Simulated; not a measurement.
# C: a γ-surface, part 2 of 3

This session takes C and sets out to map the stacking-fault energy over a (1 -1 0) plane.

DFT r2SCAN, scalar-relativistic, plane waves, PAW.

## 11. At p = 0.667, q = 0.667

Contents of input.yaml:

```yaml
crystal:
  lattice:
    - [-2.1268362731, -1.2279462884, 0.0110113261]
    - [1.3968870171, 0.0, -3.5424027035]
    - [4.4969889649, -9.4142548776, 1.1551078069]
  atoms:
    - { symbol: C, position: [0.7888843829, 0.1222094392, 0.0666672544] }
    - { symbol: C, position: [0.2555510496, 0.1888761059, 0.2666672544] }
    - { symbol: C, position: [-0.2777822837, 0.2555427726, 0.4666672544] }
    - { symbol: C, position: [0.1888843829, 0.3222094392, 0.6666672544] }
    - { symbol: C, position: [-0.3444489504, 0.3888761059, 0.8666672544] }
    - { symbol: C, position: [0.1444489504, -0.5888761059, 0.9333327456] }
    - { symbol: C, position: [0.2777822837, 0.1444572274, 0.1333327456] }
    - { symbol: C, position: [0.7444489504, 0.2111238941, 0.3333327456] }
    - { symbol: C, position: [0.2111156171, 0.2777905608, 0.5333327456] }
    - { symbol: C, position: [-0.3222177163, 0.3444572274, 0.7333327456] }
basis:
  ecutwfc: 500
kpoints:
  mp_grid: { grid: [11, 8, 3] }
hamiltonian:
  xc: r2scan
scf:
  occupations: { method: gaussian, width: 0.05 }
output:
  forces: true
  stress: true
  eigenvalues: true
```

Launch:

```console
> dft run input.yaml --threads 2 --pin off --max-ram 5120MiB --backend cpu --events-out ev --progress --plain --runs-dir out
```

Output, shortened:

```text
[...]
SCF converged after 9 iterations
Free energy (F): -2513.412148 eV
[...]
E sigma→0 (E₀):  -2513.412136 eV
Entropy (-TS):   -0.000024 eV (-0.002 meV/atom)
Fermi energy:    6.289326 eV
[...]
--- Forces (eV/Å), atoms counted from 1 ---
  atom   1  C     -3.10725384    -1.31910368    -5.18896311
  atom   2  C     -0.26949183    -0.30102083     0.91051912
  atom   3  C     -0.08241077     0.02192133    -0.12637748
[...]
  atom   5  C     -0.41668090     0.16813581    -0.94157098
  atom   6  C      3.10725384     1.31910368     5.18896311
  atom   7  C      0.41668090    -0.16813581     0.94157098
  atom   8  C      0.08556691    -0.04771364    -0.05157830
[...]
--- Stress (GPa, compression-positive) ---
       -6.963516       3.637449      -6.175741
        3.637448       9.909360      -3.763114
       -6.175742      -3.763114      -7.108738
  P = ⅓ Tr σ = -1.3876 GPa (-13.876 kbar)
--- Band table (eV; the first three rows and the last of 133) ---
[...]
```

It took 32 s on 2 threads of Arm Neoverse V1, shared host; peak memory 0.72 GiB.

## 12. Point p = 0.000, q = 0.167

Contents of input.yaml:

```yaml
crystal:
  lattice:
    - [-2.1268362731, -1.2279462884, 0.0110113261]
    - [1.3968870171, 0.0, -3.5424027035]
    - [5.216436305, -8.5956240187, 2.9189682746]
  atoms:
    - { symbol: C, position: [0.8333292192, 0.1555430664, 0.0666672544] }
    - { symbol: C, position: [0.4333292192, 0.3222097331, 0.2666672544] }
    - { symbol: C, position: [0.0333292192, 0.4888763998, 0.4666672544] }
    - { symbol: C, position: [0.6333292192, 0.6555430664, 0.6666672544] }
    - { symbol: C, position: [0.2333292192, 0.8222097331, 0.8666672544] }
    - { symbol: C, position: [0.7666707808, -0.1222097331, 0.9333327456] }
    - { symbol: C, position: [0.3666707808, 0.2111236002, 0.1333327456] }
    - { symbol: C, position: [0.9666707808, 0.3777902669, 0.3333327456] }
    - { symbol: C, position: [0.5666707808, 0.5444569336, 0.5333327456] }
    - { symbol: C, position: [0.1666707808, 0.7111236002, 0.7333327456] }
basis:
  ecutwfc: 500
kpoints:
  mp_grid: { grid: [11, 8, 3] }
hamiltonian:
  xc: r2scan
scf:
  occupations: { method: gaussian, width: 0.05 }
output:
  forces: true
  stress: true
  eigenvalues: true
  write_density: true
  write_potential: true
  elf: true
  volumetric_format: npy
```

Launch:

```console
> dft run input.yaml --threads 2 --pin off --max-ram 5120MiB --backend cpu --events-out ev --progress --plain --runs-dir out
```

Output:

```text
Warning: RAYON_NUM_THREADS=2 ignored (pool sized by the plan → 2); use --threads N
Engine: dft, aarch64-unknown-linux-gnu
[... 3 set-up lines as earlier in the session ...]
  parameter k0 = 0.174
  parameter k1 = 0.065
  parameter a1 = 4.9479
  exchange = r2scan_x(k0 = k0, k1 = k1, a1 = a1)
  correlation = r2scan_c
Crystal: 10 atoms, lattice volume = 92.326 Å³
Basis set: ecut = 500 eV, 2343 PW (Γ), exchange–correlation on 72×120×320 points (64 copies of the dense FFT grid, shifted against one another)
Bands: 30, of which v1, the nominal top of the filled ones, is band 20 counted from 1 (19 counted from 0)
Symmetry: 2 space group operations
Space group: P-1 (ITA 2), of the structure as read, at distance tolerance 4.5e-5 Å
k-points: 133 of 264
Non-local potential: C, projectors of the file, l = 0: 2, l = 1: 2, l = 2: 1
PAW form: soft (Blöchl's): semilocal exchange-correlation on the pseudo side does not see the compensation charge
PAW frozen core: C, regenerated for the run's functional (the file was generated under x = pbe(κ = 0.804, μ = 0.2195149727645171), c = pbe(β = 0.06672455060314922))
PAW one-centre angular grid: C, 302 points (default); XC on 239 of its mesh's 2573 points in the sphere
Initial density: superposition of atomic densities (neutral atoms: chi_scale 0, normalization atom), corrected by the library's trained network
Initial wavefunctions: pseudopotential atomic-orbital guess
Functional: x = r2scan, c = r2scan; τ floored in thin density (d = 2e-4 eV/Å³)
SCF iter   1: F=—  HF=-2515.201484 eV  |F-HF|=—  |Δ(HF+E_count)|=         —  Δρ=8.02e-3  dr2=4.11e-2  dr2_τ=1.94e0  ethr=1.77e-3  ⟨swp⟩=6.3  Hψ=19563  notcnv=0  defer=101
preconditioner: auto → none  [insulator: Δε(μ)=0.131 eV  Ē_g=16.108 eV  σ=0.050 eV  W_gap=0.94  n_scr=16 (ndim 8)  ℏωp=24.4 eV  f_vac=0.029  D(μ)=0.06/eV (n_scr^D=0)  ε∞_Penn≈3.3]
SCF iter   2: F=—  HF=-2515.391448 eV  |F-HF|=—  |Δ(HF+E_count)|=   1.90e-1  Δρ=6.10e-3  dr2=9.56e-2  dr2_τ=1.88e-3  ethr=1.03e-4  ⟨swp⟩=2.6  Hψ=8593  notcnv=0  defer=590
SCF iter   3: F=—  HF=-2515.380364 eV  |F-HF|=—  |Δ(HF+E_count)|=   1.11e-2  Δρ=3.86e-3  dr2=2.07e-2  dr2_τ=4.93e-4  ethr=1.03e-4  ⟨swp⟩=2.4  Hψ=5897  notcnv=0  defer=590
SCF iter   4: F=—  HF=-2515.378778 eV  |F-HF|=—  |Δ(HF+E_count)|=   1.59e-3  Δρ=1.48e-3  dr2=3.31e-3  dr2_τ=2.56e-4  ethr=5.17e-5  ⟨swp⟩=1.6  Hψ=5287  notcnv=0  defer=586
SCF iter   5: F=—  HF=-2515.378128 eV  |F-HF|=—  |Δ(HF+E_count)|=   6.50e-4  Δρ=2.98e-4  dr2=1.08e-4  dr2_τ=5.90e-6  ethr=8.27e-6  ⟨swp⟩=2.2  Hψ=5609  notcnv=0  defer=586
SCF iter   6: F=—  HF=-2515.378101 eV  |F-HF|=—  |Δ(HF+E_count)|=   2.75e-5  Δρ=1.82e-4  dr2=1.00e-5  dr2_τ=1.33e-6  ethr=2.71e-7  ⟨swp⟩=2.2  Hψ=5578  notcnv=0  defer=586
SCF iter   7: F=—  HF=-2515.378105 eV  |F-HF|=—  |Δ(HF+E_count)|=   4.21e-6  Δρ=5.90e-5  dr2=1.17e-6  dr2_τ=8.47e-8  ethr=2.50e-8  ⟨swp⟩=2.5  Hψ=6170  notcnv=0  defer=586
SCF iter   8: F=-2515.378105 eV  HF=-2515.378105 eV  |F-HF|=2.05e-8  |Δ(HF+E_count)|=   3.81e-7  Δρ=1.03e-5  dr2=5.24e-8  dr2_τ=7.41e-9  ethr=2.50e-10  ⟨swp⟩=14.9  Hψ=33508  notcnv=0
SCF 1 converged in 8 iterations: F = -2515.378105 eV  dr2 = 5.24e-8
SCF converged after 8 iterations
Free energy (F): -2515.378105 eV
Harris-Foulkes:  -2515.378105 eV  (|F-HF|=2.05e-8)
Internal energy: -2515.378016 eV  (E = F + TS)
E sigma→0 (E₀):  -2515.378060 eV
Entropy (-TS):   -0.000090 eV (-0.009 meV/atom)
Fermi energy:    6.566061 eV
--- Per-component energies (eV) ---
  E_band       = -127.370059
  E_kinetic    = 901.815415
  E_local      = -1603.078791  (includes V_loc(G=0)·N_el)
  E_nonlocal   = 268.319530
  E_hartree    = 493.417806
  E_xc         = -470.118935
  E_vxc        = -651.062202  (∫ρ·V_xc dr)
  E_paw        = -1008.082615  (= ΣΔE_a)
  E_vpaw       = -66.648746  (= ΣTr[D̂ρ^β])
  E_aug_tail   = 0.000052  (compensation charges beyond the density's cutoff)
  E_vtau       = 36.446962  (kinetic-family band-sum trace: ∫τ·v_τ [+ j·A + Jᵃ·Aᵃ] dr)
  E_ewald      = -1097.402741
  E_core_change = -0.247737  (= ΣΔE_core)
  E_smearing   = -0.000090  (= −TS)
  E_closure    = 0.000000  (closes the sum)
  Σ components = -2515.378105   (vs F -2515.378105, Δ=0.00e0)
--- Forces (eV/Å), atoms counted from 1 ---
  atom   1  C     -3.22089677     1.55875234     3.52524800
  atom   2  C     -0.08137937    -0.27916895    -0.48055851
  atom   3  C     -0.00165844    -0.04122064     0.05494852
  atom   4  C      0.01204065    -0.06065765    -0.01964549
  atom   5  C      0.21910292    -0.78401516     0.22869322
  atom   6  C      3.22089677    -1.55875234    -3.52524800
  atom   7  C     -0.21910292     0.78401516    -0.22869322
  atom   8  C     -0.01204065     0.06065765     0.01964549
  atom   9  C      0.00165844     0.04122064    -0.05494852
  atom  10  C      0.08137937     0.27916895     0.48055851
  max |Σ_I F_I| component: 9.71e-17 eV/Å
--- Stress (GPa, compression-positive) ---
       -8.851154       7.366326       4.021240
        7.366325      -2.329357      -2.605015
        4.021240      -2.605012      -2.084532
  P = ⅓ Tr σ = -4.4217 GPa (-44.217 kbar)
--- Band table (eV; the first three rows and the last of 133) ---
  k-point 0: bands = ["-14.3747", "-13.5134", "-13.0994", "-10.6409", "-10.2011", "-5.8126", "-5.1200", "-0.7034", "-0.3534", "-0.2116", "-0.1328", "0.1873", "0.5070", "0.8421", "1.4501", "1.8822", "2.4109", "3.0382", "3.3503", "3.9004", "9.5228", "9.5338", "10.6677", "11.8842", "12.4282", "13.7094", "14.4778", "14.6024", "14.7037", "15.1984"]
  k-point 1: bands = ["-14.2978", "-13.8439", "-12.5578", "-11.5230", "-9.2815", "-6.9426", "-3.7374", "-1.8224", "-0.6585", "-0.2306", "-0.0662", "0.3862", "0.8556", "1.0526", "1.7937", "2.0170", "2.2912", "2.8652", "3.1793", "3.9807", "8.5755", "10.5756", "10.9984", "11.4763", "12.8081", "13.3435", "14.2812", "14.5051", "14.8819", "14.9922"]
  k-point 2: bands = ["-14.3376", "-13.5550", "-12.9828", "-10.8364", "-9.9669", "-6.1112", "-4.7913", "-0.9278", "-0.8869", "-0.2707", "-0.1848", "0.2175", "0.4652", "1.1001", "1.3502", "1.9694", "1.9966", "2.9945", "3.3449", "4.0526", "8.8989", "10.2949", "11.2332", "12.1733", "12.9910", "13.6911", "14.4224", "14.6483", "14.7073", "15.1803"]
  k-point 132: bands = ["-10.5214", "-9.9377", "-9.2012", "-8.8820", "-8.2187", "-7.2055", "-7.0468", "-6.1032", "-5.8146", "-4.5582", "-2.9002", "-1.8200", "-1.4610", "-0.7779", "0.3931", "3.2910", "3.6458", "3.9013", "4.0255", "4.8723", "7.2592", "8.3289", "8.5665", "9.4417", "9.8610", "12.5979", "14.5724", "15.4951", "15.7598", "16.2401"]
```

Run time: 37 s. Hardware: 2 threads of Arm Neoverse V1, shared host; peak memory 0.71 GiB.

Density in a lattice plane of the grid's cell (edges 2.46 and 10.47 Å, at 0.156 of the third edge), which holds C.

Values in e/Å³, 12 rows by 6 columns:
```
0.21 0.15 0.12 0.12 0.18 0.23
0.05 0.07 0.09 0.08 0.07 0.05
0.02 0.03 0.04 0.04 0.03 0.02
0.02 0.02 0.03 0.03 0.02 0.02
0.03 0.03 0.04 0.04 0.03 0.02
0.09 0.07 0.06 0.07 0.08 0.09
0.15 0.08 0.05 0.06 0.12 0.18
0.46 0.38 0.33 0.36 0.43 0.49
0.31 0.66 0.98 0.75 0.37 0.22
0.48 1.10 1.58 1.18 0.53 0.31
2.04 1.58 1.28 1.58 2.02 1.75
0.66 0.25 0.12 0.22 0.60 0.96
```
Columns run along the first of these edges and rows up along the second, over one cell in 6 and 12 even steps from the bottom left corner. Atoms in the plane (fractional): C at (0.83, 0.07).

ELF in the same plane.

Values, 12 rows by 6 columns:
```
0.44 0.33 0.20 0.19 0.32 0.45
0.10 0.21 0.32 0.30 0.17 0.09
0.01 0.03 0.05 0.04 0.02 0.01
0.01 0.01 0.02 0.02 0.01 0.01
0.02 0.04 0.08 0.07 0.03 0.01
0.28 0.21 0.16 0.18 0.25 0.30
0.42 0.11 0.02 0.05 0.29 0.54
0.68 0.66 0.53 0.62 0.69 0.64
0.34 0.61 0.67 0.63 0.40 0.18
0.44 0.60 0.54 0.59 0.45 0.22
0.78 0.86 0.55 0.86 0.76 0.13
0.75 0.26 0.04 0.23 0.69 0.85
```
Columns run along the first of these edges and rows up along the second, over one cell in 6 and 12 even steps from the bottom left corner. Atoms in the plane (fractional): C at (0.83, 0.07).

Both are smooth fields of the valence electrons: close to the nuclei they are not physical.

Maxima of ELF outside the ion cores: 0.94 on the C–C line, 0.7 Å from C.

## 13. At p = 0.000, q = 0.500

Contents of input.yaml:

```yaml
crystal:
  lattice:
    - [-2.1268362731, -1.2279462884, 0.0110113261]
    - [1.3968870171, 0.0, -3.5424027035]
    - [5.6820653108, -8.5956240187, 1.7381673734]
  atoms:
    - { symbol: C, position: [0.8333292192, 0.1333206483, 0.0666672544] }
    - { symbol: C, position: [0.4333292192, 0.2333206483, 0.2666672544] }
    - { symbol: C, position: [0.0333292192, 0.3333206483, 0.4666672544] }
    - { symbol: C, position: [0.6333292192, 0.4333206483, 0.6666672544] }
    - { symbol: C, position: [0.2333292192, 0.5333206483, 0.8666672544] }
    - { symbol: C, position: [0.7666707808, -0.4333206483, 0.9333327456] }
    - { symbol: C, position: [0.3666707808, 0.1666793517, 0.1333327456] }
    - { symbol: C, position: [0.9666707808, 0.2666793517, 0.3333327456] }
    - { symbol: C, position: [0.5666707808, 0.3666793517, 0.5333327456] }
    - { symbol: C, position: [0.1666707808, 0.4666793517, 0.7333327456] }
basis:
  ecutwfc: 500
kpoints:
  mp_grid: { grid: [11, 8, 3] }
hamiltonian:
  xc: r2scan
scf:
  occupations: { method: gaussian, width: 0.05 }
output:
  forces: true
  stress: true
  eigenvalues: true
```

Launch:

```console
> dft run input.yaml --threads 2 --pin off --max-ram 5120MiB --backend cpu --events-out ev --progress --plain --runs-dir out
```

Output, shortened:

```text
[...]
SCF converged after 7 iterations
Free energy (F): -2511.457830 eV
[...]
E sigma→0 (E₀):  -2511.457575 eV
Entropy (-TS):   -0.000510 eV (-0.051 meV/atom)
Fermi energy:    6.180392 eV
[...]
--- Forces (eV/Å), atoms counted from 1 ---
  atom   1  C      1.11005207     0.17044036    -0.94765785
  atom   2  C      0.18960551    -0.09519670     0.19937917
  atom   3  C     -0.08222900     0.15590687    -0.02582314
[...]
  atom   5  C      0.39705379    -0.53764653    -0.32761439
  atom   6  C     -1.11005207    -0.17044036     0.94765785
  atom   7  C     -0.39705379     0.53764653     0.32761439
  atom   8  C      0.07732967    -0.14489541     0.01271265
[...]
--- Stress (GPa, compression-positive) ---
        1.837305      -0.534953       8.167653
       -0.534954      -2.118805       1.851201
        8.167646       1.851206      -7.216564
  P = ⅓ Tr σ = -2.4994 GPa (-24.994 kbar)
--- Band table (eV; the first three rows and the last of 133) ---
[...]
```

It took 30 s on 2 threads of Arm Neoverse V1, shared host; peak memory 0.72 GiB.

## 14. Point p = 0.000, q = 0.833

Contents of input.yaml:

```yaml
crystal:
  lattice:
    - [-2.1268362731, -1.2279462884, 0.0110113261]
    - [1.3968870171, 0.0, -3.5424027035]
    - [6.1476943164, -8.5956240187, 0.5573664723]
  atoms:
    - { symbol: C, position: [0.8333292192, 0.1110982302, 0.0666672544] }
    - { symbol: C, position: [0.4333292192, 0.1444315635, 0.2666672544] }
    - { symbol: C, position: [0.0333292192, 0.1777648968, 0.4666672544] }
    - { symbol: C, position: [0.6333292192, 0.2110982302, 0.6666672544] }
    - { symbol: C, position: [0.2333292192, 0.2444315635, 0.8666672544] }
    - { symbol: C, position: [0.7666707808, -0.7444315635, 0.9333327456] }
    - { symbol: C, position: [0.3666707808, 0.1222351032, 0.1333327456] }
    - { symbol: C, position: [0.9666707808, 0.1555684365, 0.3333327456] }
    - { symbol: C, position: [0.5666707808, 0.1889017698, 0.5333327456] }
    - { symbol: C, position: [0.1666707808, 0.2222351032, 0.7333327456] }
basis:
  ecutwfc: 500
kpoints:
  mp_grid: { grid: [11, 8, 3] }
hamiltonian:
  xc: r2scan
scf:
  occupations: { method: gaussian, width: 0.05 }
output:
  forces: true
  stress: true
  eigenvalues: true
```

Launch:

```console
> dft run input.yaml --threads 2 --pin off --max-ram 5120MiB --backend cpu --events-out ev --progress --plain --runs-dir out
```

Output, shortened:

```text
[...]
SCF converged after 7 iterations
Free energy (F): -2515.820592 eV
[...]
E sigma→0 (E₀):  -2515.820592 eV
Fermi energy:    6.438263 eV
[...]
--- Forces (eV/Å), atoms counted from 1 ---
  atom   1  C      2.13123399     0.74111983    -3.15167705
  atom   2  C      0.19715461     0.18676244     0.55406590
  atom   3  C     -0.01251958     0.07305605    -0.06627907
  atom   4  C     -0.02607175     0.08708489     0.03710221
  atom   5  C     -0.17028947     0.59445434    -0.85490126
  atom   6  C     -2.13123399    -0.74111983     3.15167705
  atom   7  C      0.17028947    -0.59445434     0.85490126
  atom   8  C      0.02607175    -0.08708489    -0.03710221
[...]
--- Stress (GPa, compression-positive) ---
        7.804579      -4.469321       2.527158
       -4.469322      -3.153273       0.334887
        2.527157       0.334888      -1.965546
  P = ⅓ Tr σ = 0.8953 GPa (8.953 kbar)
--- Band table (eV; the first three rows and the last of 133) ---
[...]
```

It took 28 s on 2 threads of Arm Neoverse V1, shared host; peak memory 0.72 GiB.

## 15. p = 0.167, q = 0.000

Contents of input.yaml:

```yaml
crystal:
  lattice:
    - [-2.1268362731, -1.2279462884, 0.0110113261]
    - [1.3968870171, 0.0, -3.5424027035]
    - [4.62914909, -8.8002817334, 3.5112039462]
  atoms:
    - { symbol: C, position: [0.8222180101, 0.1666542755, 0.0666672544] }
    - { symbol: C, position: [0.3888846768, 0.3666542755, 0.2666672544] }
    - { symbol: C, position: [-0.0444486565, 0.5666542755, 0.4666672544] }
    - { symbol: C, position: [0.5222180101, 0.7666542755, 0.6666672544] }
    - { symbol: C, position: [0.0888846768, 0.9666542755, 0.8666672544] }
    - { symbol: C, position: [0.6111153232, 0.0333457245, 0.9333327456] }
    - { symbol: C, position: [0.3444486565, 0.2333457245, 0.1333327456] }
    - { symbol: C, position: [0.9111153232, 0.4333457245, 0.3333327456] }
    - { symbol: C, position: [0.4777819899, 0.6333457245, 0.5333327456] }
    - { symbol: C, position: [0.0444486565, 0.8333457245, 0.7333327456] }
basis:
  ecutwfc: 500
kpoints:
  mp_grid: { grid: [11, 8, 3] }
hamiltonian:
  xc: r2scan
scf:
  occupations: { method: gaussian, width: 0.05 }
output:
  forces: true
  stress: true
  eigenvalues: true
```

Launch:

```console
> dft run input.yaml --threads 2 --pin off --max-ram 5120MiB --backend cpu --events-out ev --progress --plain --runs-dir out
```

Output, shortened:

```text
Warning: RAYON_NUM_THREADS=2 ignored (pool sized by the plan → 2); use --threads N
[...]
[... 3 set-up lines as earlier in the session ...]
[...]
Crystal: 10 atoms, lattice volume = 92.326 Å³
Basis set: ecut = 500 eV, 2335 PW (Γ), exchange–correlation on 72×120×320 points (64 copies of the dense FFT grid, shifted against one another)
[...]
  atom   5  C      0.16102632     0.45420747    -0.00182573
  atom   6  C     -3.78761609    -2.73572517     0.02111537
  atom   7  C     -0.16102632    -0.45420747     0.00182573
  atom   8  C     -0.02742867    -0.02808099     0.00108716
[...]
--- Stress (GPa, compression-positive) ---
       11.737405      -8.899244      -0.076643
       -8.899244     -12.527977       0.042105
       -0.076643       0.042105      -0.000760
  P = ⅓ Tr σ = -0.2638 GPa (-2.638 kbar)
--- Band table (eV; the first three rows and the last of 133) ---
[...]
```

Run time: 28 s. Hardware: 2 threads of Arm Neoverse V1, shared host; peak memory 0.72 GiB.

## 16. At p = 0.167, q = 0.333

Contents of input.yaml:

```yaml
crystal:
  lattice:
    - [-2.1268362731, -1.2279462884, 0.0110113261]
    - [1.3968870171, 0.0, -3.5424027035]
    - [5.0947780957, -8.8002817334, 2.330403045]
  atoms:
    - { symbol: C, position: [0.8222180101, 0.1444318574, 0.0666672544] }
    - { symbol: C, position: [0.3888846768, 0.2777651907, 0.2666672544] }
    - { symbol: C, position: [-0.0444486565, 0.411098524, 0.4666672544] }
    - { symbol: C, position: [0.5222180101, 0.5444318574, 0.6666672544] }
    - { symbol: C, position: [0.0888846768, 0.6777651907, 0.8666672544] }
    - { symbol: C, position: [0.6111153232, -0.2777651907, 0.9333327456] }
    - { symbol: C, position: [0.3444486565, 0.188901476, 0.1333327456] }
    - { symbol: C, position: [0.9111153232, 0.3222348093, 0.3333327456] }
    - { symbol: C, position: [0.4777819899, 0.4555681426, 0.5333327456] }
    - { symbol: C, position: [0.0444486565, 0.588901476, 0.7333327456] }
basis:
  ecutwfc: 500
kpoints:
  mp_grid: { grid: [11, 8, 3] }
hamiltonian:
  xc: r2scan
scf:
  occupations: { method: gaussian, width: 0.05 }
output:
  forces: true
  stress: true
  eigenvalues: true
```

Launch:

```console
> dft run input.yaml --threads 2 --pin off --max-ram 5120MiB --backend cpu --events-out ev --progress --plain --runs-dir out
```

Output, shortened:

```text
[...]
SCF converged after 7 iterations
Free energy (F): -2512.945115 eV
[...]
E sigma→0 (E₀):  -2512.944772 eV
Entropy (-TS):   -0.000687 eV (-0.069 meV/atom)
Fermi energy:    6.366153 eV
[...]
--- Forces (eV/Å), atoms counted from 1 ---
  atom   1  C     -0.69208332     1.25670660     4.39721918
  atom   2  C      0.21072693    -0.36134604    -0.66047820
  atom   3  C      0.04652126    -0.07164659     0.07938202
[...]
  atom   5  C      0.70703488    -1.22169385    -0.30319110
  atom   6  C      0.69208332    -1.25670660    -4.39721918
  atom   7  C     -0.70703488     1.22169385     0.30319110
  atom   8  C     -0.06434681     0.10372807     0.00057799
[...]
--- Stress (GPa, compression-positive) ---
       -2.767462       3.110388       3.889957
        3.110388      -6.449600      -6.770113
        3.889951      -6.770104      -4.569415
  P = ⅓ Tr σ = -4.5955 GPa (-45.955 kbar)
--- Band table (eV; the first three rows and the last of 133) ---
[...]
```

It took 28 s on 2 threads of Arm Neoverse V1, shared host; peak memory 0.72 GiB.

[end of part 2 of 3]
